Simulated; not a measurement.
# SnO2: a line through a two-coordinate scan, part 2 of 3

How does the energy of SnO2 (Pbcn, No. 60; 12 atoms in the cell) vary with volume per atom, at stretch along b over the lengths across it = 1.083?

DFT PBE, scalar-relativistic, plane waves, PAW. The steps go on from the part before.

### 5 Changing settings: mp_grid.grid [9, 9, 9], pseudopotentials.kind nc, pseudopotentials.accuracy standard, ecutwfc left out, folder left out

input.yaml reads:

```yaml
crystal:
  lattice:
    - [4.4694289966, 0.0, 0.0]
    - [0.0, 5.887194574, 0.0]
    - [0.0, 0.0, 4.9500619183]
  atoms:
    - { symbol: Sn, position: [0.5, 0.6651654903, 0.75] }
    - { symbol: Sn, position: [0.0, 0.8348345097, 0.25] }
    - { symbol: Sn, position: [0.5, 0.3348345097, 0.25] }
    - { symbol: Sn, position: [0.0, 0.1651654903, 0.75] }
    - { symbol: O, position: [0.7301204269, 0.6070551965, 0.0781681516] }
    - { symbol: O, position: [0.2301204269, 0.8929448035, 0.9218318484] }
    - { symbol: O, position: [0.7698795731, 0.8929448035, 0.5781681516] }
    - { symbol: O, position: [0.2698795731, 0.6070551965, 0.4218318484] }
    - { symbol: O, position: [0.7301204269, 0.3929448035, 0.5781681516] }
    - { symbol: O, position: [0.2301204269, 0.1070551965, 0.4218318484] }
    - { symbol: O, position: [0.7698795731, 0.1070551965, 0.0781681516] }
    - { symbol: O, position: [0.2698795731, 0.3929448035, 0.9218318484] }
kpoints:
  mp_grid: { grid: [9, 9, 9] }
hamiltonian:
  xc: pbe
  pseudopotentials: { kind: nc, accuracy: standard }
scf:
  occupations: { method: gaussian, width: 0.05 }
output:
  forces: true
  eigenvalues: true
  stress: true
```

Started as:

```console
$ dft run input.yaml --threads 4 --pin off --max-ram 8192MiB --backend cpu --events-out ev --progress --plain --runs-dir out
```

The program printed:

```text
Warning: RAYON_NUM_THREADS=4 ignored (pool sized by the plan → 4); use --threads N
Engine: dft, x86_64-unknown-linux-gnu
Pseudopotentials: kind: nc
Pseudopotential: Sn, nc, valence charge 14, recommended cutoff 979.609905 eV (normal), Sn.nc.paw (PseudoDojo's, or run here from an input of PseudoDojo's; its table is named by hamiltonian.pseudopotentials.accuracy)
Pseudopotential: O, nc, valence charge 6, recommended cutoff 1142.878222 eV (normal), O.nc.paw (PseudoDojo's, or run here from an input of PseudoDojo's; its table is named by hamiltonian.pseudopotentials.accuracy)
Functional definition: PBE
  parameter kappa = 0.804
  parameter beta = 0.06672455060314922
  exchange = pbe_x(kappa = kappa, mu = beta*pi^2/3)
  correlation = pbe_c(beta = beta)
Crystal: 12 atoms, lattice volume = 130.248 Å³
Basis set: ecut = 1142.878222 eV, 11463 PW (Γ), exchange–correlation on 100×144×120 points (8 copies of the dense FFT grid, shifted against one another)
Bands: 64, of which v1, the nominal top of the filled ones, is band 52 counted from 1 (51 counted from 0)
Symmetry: 8 space group operations
Space group: Pbcn (ITA 60), of the structure as read, at distance tolerance 5.1e-5 Å
k-points: 125 of 729
Non-local potential: Sn, projectors of the file, l = 0: 2, l = 1: 2, l = 2: 2, l = 3: 2
Non-local potential: O, projectors of the file, l = 0: 2, l = 1: 2, l = 2: 1
Initial density: superposition of atomic densities (chi_scale 0.1, normalization cell, long waves kept (reshape's long-wave potential 0.00 eV rms))
Initial wavefunctions: pseudopotential atomic-orbital guess
Functional: x = pbe(κ = 0.804, μ = 0.2195149727645171), c = pbe(β = 0.06672455060314922)
SCF iter   1: F=—  HF=-12183.590335 eV  |F-HF|=—  |Δ(HF+E_count)|=         —  Δρ=9.88e-2  dr2=9.25e0  ethr=3.10e-3  ⟨swp⟩=5.9  Hψ=30285  notcnv=0  defer=135
preconditioner: auto → Resta (q_TF=auto, 2.628 Å⁻¹)  ε∞=3.5  [insulator: Δε(μ)=2.969 eV  Ē_g=20.881 eV  σ=0.050 eV  W_gap=1.00  n_scr=38 (ndim 8)  ℏωp=33.2 eV  f_vac=0.000  D(μ)=0.00/eV (n_scr^D=0)  ε∞_Penn≈3.5]
SCF iter   2: F=—  HF=-12181.057090 eV  |F-HF|=—  |Δ(HF+E_count)|=    2.53e0  Δρ=4.13e-2  dr2=1.14e0  ethr=3.10e-3  ⟨swp⟩=2.0  Hψ=15798  notcnv=0  defer=846
SCF iter   3: F=—  HF=-12180.902166 eV  |F-HF|=—  |Δ(HF+E_count)|=   1.55e-1  Δρ=1.42e-2  dr2=1.76e-1  ethr=1.10e-3  ⟨swp⟩=2.8  Hψ=11028  notcnv=0  defer=346
automatic band count: iteration 3 solves 60 bands in place of 64: the levels show a gap, and the empty bands left out lie too high to hold charge; the band table lists the bands solved (type scf.n_extra_bands for more)
SCF iter   4: F=—  HF=-12180.923952 eV  |F-HF|=—  |Δ(HF+E_count)|=   2.18e-2  Δρ=2.79e-3  dr2=6.62e-3  ethr=1.69e-4  ⟨swp⟩=3.0  Hψ=14308  notcnv=0  defer=346
SCF iter   5: F=—  HF=-12180.930394 eV  |F-HF|=—  |Δ(HF+E_count)|=   6.44e-3  Δρ=4.54e-4  dr2=1.99e-4  ethr=6.37e-6  ⟨swp⟩=2.0  Hψ=11274  notcnv=0  defer=346
SCF iter   6: F=—  HF=-12180.930772 eV  |F-HF|=—  |Δ(HF+E_count)|=   3.78e-4  Δρ=9.21e-5  dr2=8.15e-6  ethr=1.91e-7  ⟨swp⟩=2.0  Hψ=11154  notcnv=0  defer=346
SCF iter   7: F=—  HF=-12180.930864 eV  |F-HF|=—  |Δ(HF+E_count)|=   9.26e-5  Δρ=1.96e-5  dr2=3.84e-7  ethr=7.83e-9  ⟨swp⟩=2.0  Hψ=14000  notcnv=0  defer=346
SCF iter   8: F=-12180.930865 eV  HF=-12180.930865 eV  |F-HF|=1.07e-8  |Δ(HF+E_count)|=   5.63e-7  Δρ=4.86e-6  dr2=2.04e-8  ethr=9.62e-11  ⟨swp⟩=10.5  Hψ=33074  notcnv=0
SCF 1 converged in 8 iterations: F = -12180.930865 eV  dr2 = 2.04e-8
SCF converged after 8 iterations
Free energy (F): -12180.930865 eV
Harris-Foulkes:  -12180.930865 eV  (|F-HF|=1.07e-8)
Internal energy: -12180.930865 eV  (E = F + TS)
E sigma→0 (E₀):  -12180.930865 eV
Fermi energy:    12.213890 eV
--- Per-component energies (eV) ---
  E_band       = -47.244145
  E_kinetic    = 7671.431124
  E_local      = -5415.062811  (includes V_loc(G=0)·N_el)
  E_nonlocal   = -4919.399133
  E_hartree    = 2519.780456
  E_xc         = -3342.889333
  E_vxc        = -2423.779120  (∫ρ·V_xc dr)
  E_ewald      = -8694.791167
  E_smearing   = -0.000000  (= −TS)
  E_closure    = 0.000000  (closes the sum)
  Σ components = -12180.930865   (vs F -12180.930865, Δ=0.00e0)
--- Forces (eV/Å), atoms counted from 1 ---
  atom   1  Sn     0.00000000     0.34740946     0.00000000
  atom   2  Sn     0.00000000    -0.34740946    -0.00000000
  atom   3  Sn     0.00000000    -0.34740946    -0.00000000
  atom   4  Sn     0.00000000     0.34740946     0.00000000
  atom   5  O      0.86521230    -0.17632009     0.61686694
  atom   6  O      0.86521230     0.17632009    -0.61686694
  atom   7  O     -0.86521230     0.17632009     0.61686694
  atom   8  O     -0.86521230    -0.17632009    -0.61686694
  atom   9  O      0.86521230     0.17632009     0.61686694
  atom  10  O      0.86521230    -0.17632009    -0.61686694
  atom  11  O     -0.86521230    -0.17632009     0.61686694
  atom  12  O     -0.86521230     0.17632009    -0.61686694
  max |Σ_I F_I| component: 2.22e-16 eV/Å
--- Stress (GPa, compression-positive) ---
       33.982897       0.000000       0.000000
        0.000000      21.083794       0.000000
        0.000000       0.000000      43.546310
  P = ⅓ Tr σ = 32.8710 GPa (328.710 kbar)
--- Band table (eV; the first three rows and the last of 125) ---
  k-point 0: bands = ["-9.9523", "-9.6008", "-9.4661", "-9.4506", "-9.1882", "-8.8919", "-8.7866", "-8.6199", "-8.5705", "-8.5492", "-8.5329", "-8.5290", "-8.4691", "-8.4457", "-8.3964", "-8.3816", "-8.3683", "-8.3657", "-8.3603", "-8.3378", "-8.0708", "-6.1603", "-5.8651", "-5.7788", "-5.5896", "-4.2532", "-4.2202", "-3.5401", "3.0643", "3.9807", "4.1866", "5.7669", "6.0839", "6.1651", "6.7128", "7.8886", "7.9146", "7.9538", "8.0415", "8.6707", "8.7896", "8.8520", "9.3175", "9.5275", "9.5637", "10.0474", "10.1699", "10.2464", "10.4572", "10.5294", "10.9321", "10.9846", "13.4337", "18.1032", "18.1833", "18.2993", "19.0496", "19.1040", "20.6752", "21.5587"]
  k-point 1: bands = ["-9.9257", "-9.6527", "-9.6194", "-9.2699", "-9.1143", "-8.9009", "-8.7822", "-8.6286", "-8.5719", "-8.5472", "-8.5321", "-8.5271", "-8.5230", "-8.4448", "-8.4022", "-8.3775", "-8.3634", "-8.3594", "-8.3565", "-8.3419", "-8.0493", "-6.2527", "-5.8228", "-5.7648", "-5.6578", "-4.2058", "-4.1887", "-3.5843", "3.0905", "4.0895", "4.1115", "5.8461", "6.1233", "6.2738", "6.6663", "7.3927", "7.8081", "7.8322", "8.4959", "8.5004", "8.5958", "9.3301", "9.3435", "9.4870", "9.5797", "10.0315", "10.1574", "10.2748", "10.3350", "10.5363", "10.8654", "10.9865", "13.7343", "18.0639", "18.2900", "18.3666", "18.9709", "19.0899", "20.4544", "21.6811"]
  k-point 2: bands = ["-9.8471", "-9.7453", "-9.7440", "-9.0685", "-8.9698", "-8.9608", "-8.7695", "-8.6596", "-8.5776", "-8.5749", "-8.5449", "-8.5405", "-8.5112", "-8.4466", "-8.4283", "-8.3850", "-8.3571", "-8.3540", "-8.3534", "-8.3434", "-7.9655", "-6.5005", "-5.9308", "-5.8174", "-5.4969", "-4.1122", "-4.1030", "-3.7267", "3.1663", "3.9439", "4.4143", "5.9957", "6.2354", "6.5524", "6.5664", "6.9794", "7.3290", "7.6943", "8.0643", "8.6206", "8.8635", "9.3549", "9.6063", "9.6139", "9.7369", "9.8880", "10.0031", "10.2611", "10.4714", "10.5514", "10.7427", "10.9913", "14.4313", "17.8772", "18.2612", "18.7637", "18.8566", "19.1402", "20.0489", "21.2115"]
  k-point 124: bands = ["-9.7276", "-9.6788", "-9.6062", "-9.5665", "-9.0660", "-8.9643", "-8.9010", "-8.8168", "-8.5797", "-8.5783", "-8.5534", "-8.5514", "-8.4098", "-8.4079", "-8.3934", "-8.3916", "-8.3651", "-8.3634", "-8.3622", "-8.3597", "-6.3401", "-6.2205", "-6.0849", "-6.0090", "-5.0817", "-4.8853", "-4.7776", "-4.5320", "4.3003", "4.4968", "4.5734", "4.8292", "6.6175", "6.7277", "6.7410", "6.8697", "7.5379", "7.6112", "7.7732", "7.8589", "8.9495", "9.2208", "9.4612", "9.5193", "9.9156", "10.0407", "10.0603", "10.1136", "10.4892", "10.5739", "10.7613", "10.8368", "17.1477", "17.4037", "17.4636", "17.6506", "20.0396", "20.1300", "20.2931", "20.3983"]
```

Run time: 51 s. Hardware: 4 threads of Intel Xeon Platinum 8488C (Sapphire Rapids), shared host; peak memory 2.8 GiB.

| run | ending | energy change | pressure (GPa) | gap (eV) | force (eV/Å) | cycles | time |
| --- | --- | --- | --- | --- | --- | --- | --- |
| step 4 | converged | - | 33.1 | 2.43 | 1.07 | 8 | 11 s |
| variant | converged | not comparable | 32.9 | 2.44 | 1.08 | 8 | 51 s |

After a change of potentials the difference of the totals has no physical meaning; pressure, gap, moments and forces, where computed, barely move.

### 6 Point (11.35 Å³, 1.083)

input.yaml reads:

```yaml
crystal:
  lattice:
    - [4.5362315228, 0.0, 0.0]
    - [0.0, 5.9751877987, 0.0]
    - [0.0, 0.0, 5.0240482466]
  atoms:
    - { symbol: Sn, position: [0.5, 0.6651654903, 0.75] }
    - { symbol: Sn, position: [0.0, 0.8348345097, 0.25] }
    - { symbol: Sn, position: [0.5, 0.3348345097, 0.25] }
    - { symbol: Sn, position: [0.0, 0.1651654903, 0.75] }
    - { symbol: O, position: [0.7301204269, 0.6070551965, 0.0781681516] }
    - { symbol: O, position: [0.2301204269, 0.8929448035, 0.9218318484] }
    - { symbol: O, position: [0.7698795731, 0.8929448035, 0.5781681516] }
    - { symbol: O, position: [0.2698795731, 0.6070551965, 0.4218318484] }
    - { symbol: O, position: [0.7301204269, 0.3929448035, 0.5781681516] }
    - { symbol: O, position: [0.2301204269, 0.1070551965, 0.4218318484] }
    - { symbol: O, position: [0.7698795731, 0.1070551965, 0.0781681516] }
    - { symbol: O, position: [0.2698795731, 0.3929448035, 0.9218318484] }
basis:
  ecutwfc: 520.0
kpoints:
  mp_grid: { grid: [6, 6, 6] }
hamiltonian:
  xc: pbe
  pseudopotentials: { kind: paw, paw: { folder: soft_1 } }
scf:
  occupations: { method: gaussian, width: 0.05 }
output:
  forces: true
  stress: true
  eigenvalues: true
```

Started as:

```console
$ dft run input.yaml --threads 4 --pin off --max-ram 8192MiB --backend cpu --events-out ev --progress --plain --runs-dir out
```

The program printed, cut to the lines that bear on the results:

```text
[...]
SCF converged after 8 iterations
Free energy (F): -28635.097459 eV
[...]
E sigma→0 (E₀):  -28635.097459 eV
Fermi energy:    11.015579 eV
[...]
--- Forces (eV/Å), atoms counted from 1 ---
  atom   1  Sn     0.00000000     0.20588640     0.00000000
  atom   2  Sn     0.00000000    -0.20588640     0.00000000
  atom   3  Sn     0.00000000    -0.20588640     0.00000000
[...]
  atom   5  O      0.63325392    -0.05988563     0.45498765
  atom   6  O      0.63325392     0.05988563    -0.45498765
  atom   7  O     -0.63325392     0.05988563     0.45498765
  atom   8  O     -0.63325392    -0.05988563    -0.45498765
[...]
--- Stress (GPa, compression-positive) ---
       21.657193       0.000000       0.000000
        0.000000       9.527764       0.000000
        0.000000       0.000000      28.239787
  P = ⅓ Tr σ = 19.8082 GPa (198.082 kbar)
--- Band table (eV; the first three rows and the last of 64) ---
[...]
```

Run time: 7.5 s. Hardware: 4 threads of Intel Xeon Platinum 8488C (Sapphire Rapids), shared host; peak memory 0.94 GiB.

That is 84 meV/atom from the zero.

### 7 The run at (11.84 Å³, 1.083)

Edit input.yaml of step 6 so:

```diff
@@ -2,5 +2,5 @@
   lattice:
-    - [4.5362315228, 0.0, 0.0]
-    - [0.0, 5.9751877987, 0.0]
-    - [0.0, 0.0, 5.0240482466]
+    - [4.600992905, 0.0, 0.0]
+    - [0.0, 6.0604923998, 0.0]
+    - [0.0, 0.0, 5.0957739305]
   atoms:
```

Started as:

```console
$ dft run input.yaml --threads 4 --pin off --max-ram 8192MiB --backend cpu --events-out ev --progress --plain --runs-dir out
```

The program printed, cut to the lines that bear on the results:

```text
[...]
SCF converged after 8 iterations
Free energy (F): -28635.627231 eV
[...]
E sigma→0 (E₀):  -28635.627231 eV
Fermi energy:    10.130347 eV
[...]
--- Forces (eV/Å), atoms counted from 1 ---
  atom   1  Sn    -0.00000000     0.09239857     0.00000000
  atom   2  Sn    -0.00000000    -0.09239857    -0.00000000
  atom   3  Sn    -0.00000000    -0.09239857     0.00000000
[...]
  atom   5  O      0.43804474     0.03421595     0.32238436
  atom   6  O      0.43804474    -0.03421595    -0.32238436
  atom   7  O     -0.43804474    -0.03421595     0.32238436
  atom   8  O     -0.43804474     0.03421595    -0.32238436
[...]
--- Stress (GPa, compression-positive) ---
       11.687391       0.000000       0.000000
        0.000000       0.252962       0.000000
        0.000000       0.000000      15.935211
  P = ⅓ Tr σ = 9.2919 GPa (92.919 kbar)
--- Band table (eV; the first three rows and the last of 64) ---
[...]
```

Wall time 8.4 s (4 threads of Intel Xeon Platinum 8488C (Sapphire Rapids), shared host); peak memory 0.97 GiB.

Energy on the map's scale: 40 meV/atom.

(Part 2 of 3 ends here.)
